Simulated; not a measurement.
Program: an electronic-structure code.

input.yaml

```yaml
crystal:
  lattice:
    - [-3.605, -6.244043, 0.0]
    - [5.4075, -3.122022, 0.0]
    - [0.0, 0.0, 5.46]
  atoms:
    - { symbol: Sn, position: [0.75715021, 0.49163262, 0.01139972] }
    - { symbol: S, position: [0.50116568, 0.65502435, 0.75446181] }
    - { symbol: S, position: [0.50011147, 0.32534705, 0.27156772] }
    - { symbol: Sn, position: [0.49543219, -0.00188558, -0.00498888] }
    - { symbol: S, position: [0.2629272, 0.16690819, 0.70353079] }
    - { symbol: S, position: [0.1909789, 0.82981541, 0.25212914] }
    - { symbol: Sn, position: [0.2440153, 0.49215124, 0.01133012] }
    - { symbol: S, position: [0.00135345, 0.62582174, 0.70377487] }
    - { symbol: S, position: [0.00055058, 0.29008248, 0.2454496] }
    - { symbol: Sn, position: [-0.001095, -0.00981914, -0.09165904] }
    - { symbol: S, position: [0.73298804, 0.16460738, 0.70674358] }
    - { symbol: S, position: [0.81841367, 0.8254944, 0.25513626] }
    - { symbol: F, position: [0.5069246, 0.81553926, 0.31499632] }
magnetization:
  spin_polarized: true
basis:
  ecutwfc: 420.0
kpoints:
  mp_grid: { grid: [2, 2, 3] }
hamiltonian:
  xc: pbe
  dispersion: d3bj
scf:
  occupations: { method: gaussian, width: 0.05 }
  lower_state_search: "off"
  max_iter: 5
neb:
  images: 1
  f_tol: 0.05
  max_iterations: 8
  order_check: false
  final_atoms:
    - { symbol: Sn, position: [0.75059274, 0.50132294, -0.02639066] }
    - { symbol: S, position: [0.49589672, 0.67015635, 0.73003128] }
    - { symbol: S, position: [0.51964586, 0.32725431, 0.25506503] }
    - { symbol: Sn, position: [0.50801962, -0.00080014, -0.00898775] }
    - { symbol: S, position: [0.2504519, 0.16953542, 0.73804317] }
    - { symbol: S, position: [0.25029473, 0.8542908, 0.26506681] }
    - { symbol: Sn, position: [0.2506139, 0.50033789, 0.0304254] }
    - { symbol: S, position: [0.00518495, 0.67000047, 0.73014746] }
    - { symbol: S, position: [-0.0184536, 0.32728503, 0.25540351] }
    - { symbol: Sn, position: [-0.00710859, -0.00056233, -0.00941664] }
    - { symbol: S, position: [0.75033097, 0.16155437, 0.70594806] }
    - { symbol: S, position: [0.75065133, 0.82625021, 0.26758541] }
    - { symbol: F, position: [0.2509226, 0.49108509, 0.47469271] }
```

Run as:

```bash
$ dft run input.yaml --threads 2 --pin off --max-ram 5120MiB --backend cpu --events-out ev --progress --plain --runs-dir out
```

Problem. What happens when this is run?

Solution. No converged result was reached.

```
[...]
Error: did not converge after 5 iterations: dr2 = 8.49e-2 (threshold 1.00e-7), under the density mixer `msr1`, which `scf.mixing.algorithm: auto` chose by the deck's other keys (type `scf.mixing.algorithm: msr1` to keep it); raise `scf.max_iter`, which need not help a stalled SCF, or adjust the mixing (`scf.mixing`) or, under a smearing, its width (`scf.occupations.width`, in either direction: another width is another result); this run sums exchange and correlation on more points than the dense …
```

Time and hardware: the PBE-D3(BJ) path search behind this (13 atoms in its input) lasted 1.8 s of wall time on 2 threads of AMD EPYC 9R45 (Zen 5), with a peak memory of 0.61 GiB. The host was shared, so the time is rough. The program was a development build.
